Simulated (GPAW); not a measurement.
## Ge3Pd in GPAW: the effect of target pressure

Crystal: Ge3Pd.

```xyz
4
Lattice="4.1420 0.0000 0.0000 0.0000 4.1420 0.0000 0.0000 0.0000 4.1420" Properties=species:S:1:pos:R:3 pbc="T T T"
Pd    0.0000    0.0000    0.0000
Ge    2.0710    2.0710    0.0000
Ge    2.0710    0.0000    2.0710
Ge    0.0000    2.0710    2.0710
```

The cell comes from a database or a generator and needn't be the stable form of this composition.

Alike in all runs:

* Program: GPAW 26.7.0
* Task: relaxation of cell and atoms
* Functional: PBEsol
* Potentials or basis: PAW data sets generated in the run's folder for this functional
* Cutoff: 600 eV
* Basis: pw
* k mesh: 7 × 7 × 7
* Occupations: fermi-dirac, width 0.05 eV
* Spin: no spin polarisation

Each run relaxes the cell or the atoms first.

```csv
target pressure,target pressure,relaxed volume (Å³/atom)
0 GPa,-,16.86
2 GPa,2 GPa,16.56
5 GPa,5 GPa,16.15
10 GPa,10 GPa,15.58
20 GPa,20 GPa,14.71
30 GPa,30 GPa,?
```

What does the run with target pressure 30 GPa give?

Relaxed volume 14.05 Å³/atom.

Worked out: In Murnaghan's law V^(-B') rises as a straight line in P. The other rows fit best with B' = 4.7, V0 = 16.86 Å³/atom and B0 = 104 GPa, which gives 14.06 Å³/atom at 30 GPa, against the run's 14.05.

Caveats: the real-space grid changes only in steps as the cell moves; the volume moved by over 15 % at a fixed basis, so the end points are rough (some runs).

Time and hardware: 6 timed runs behind this (PBEsol cell relaxation; inputs of 4 atoms) needed 87 s to 1.9 min of wall time each (median 1.8 min), on one thread of Arm Neoverse V2. The hosts were shared, so the times are rough.
